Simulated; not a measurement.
The system is InAg.

```
In Ag
1.0
     3.46479    0.00000    0.00000
     0.00000    3.46479    0.00000
     0.00000    0.00000    3.46479
In Ag
1 1
Direct
  0.50000 0.50000 0.50000
  0.00000 0.00000 0.00000
```

The cell comes from a database or a generator and needn't be the stable form of this composition.

```yaml
Program: an electronic-structure code
Task: single point
Functional: PBEsol
Potentials_or_basis: built-in PAW
Cutoff: "420 eV (not typed: the program's choice for these potentials)"
k_mesh: 8 × 8 × 8
Occupations: fermi-dirac, width 0.05 eV
Spin: no spin polarisation
```

On this cell: pressure -2.6 GPa; largest force zero by symmetry; band gap on the k mesh none (metal or under the smearing width).

The same run follows on a disturbed copy (atoms moved at random, drawn with an rms of 0.05 Å):

```xyz
2
Lattice="3.4648 0.0000 0.0000 0.0000 3.4648 0.0000 0.0000 0.0000 3.4648" Properties=species:S:1:pos:R:3 pbc="T T T"
In    1.7222    1.6857    1.7361
Ag    0.0077    0.0181   -0.0420
```

Problem. What does the disturbed cell give?

Solution. The energy (extrapolated to zero smearing) moves by +3.1 meV/atom; pressure -2.4 GPa; largest force 0.153 eV/Å; band gap on the k mesh none (metal or under the smearing width).

Forces on the atoms (eV/Å):
```
In   0.034  0.121 -0.087
Ag  -0.034 -0.121  0.087
```

Stress tensor (GPa, compression positive):
```
-2.41  0.05 -0.03
 0.05 -2.47 -0.12
-0.03 -0.12 -2.44
```

Caveats: the PAW data sets come from PBE, with cores solved anew for the run's functional, which leaves a small shift of forces and pressure.

Timing: of two timed runs behind this (PBEsol single point; inputs of 2 atoms), the shorter needed 1.9 s of wall time and the longer 14 s, on one thread of Intel Xeon at 2.3 GHz. Launch command: `dft run input.yaml --threads 1 --pin off --max-ram 3584MiB --backend cpu --events-out ev --progress --plain --runs-dir out`. The hosts were shared, and the program was a development build.
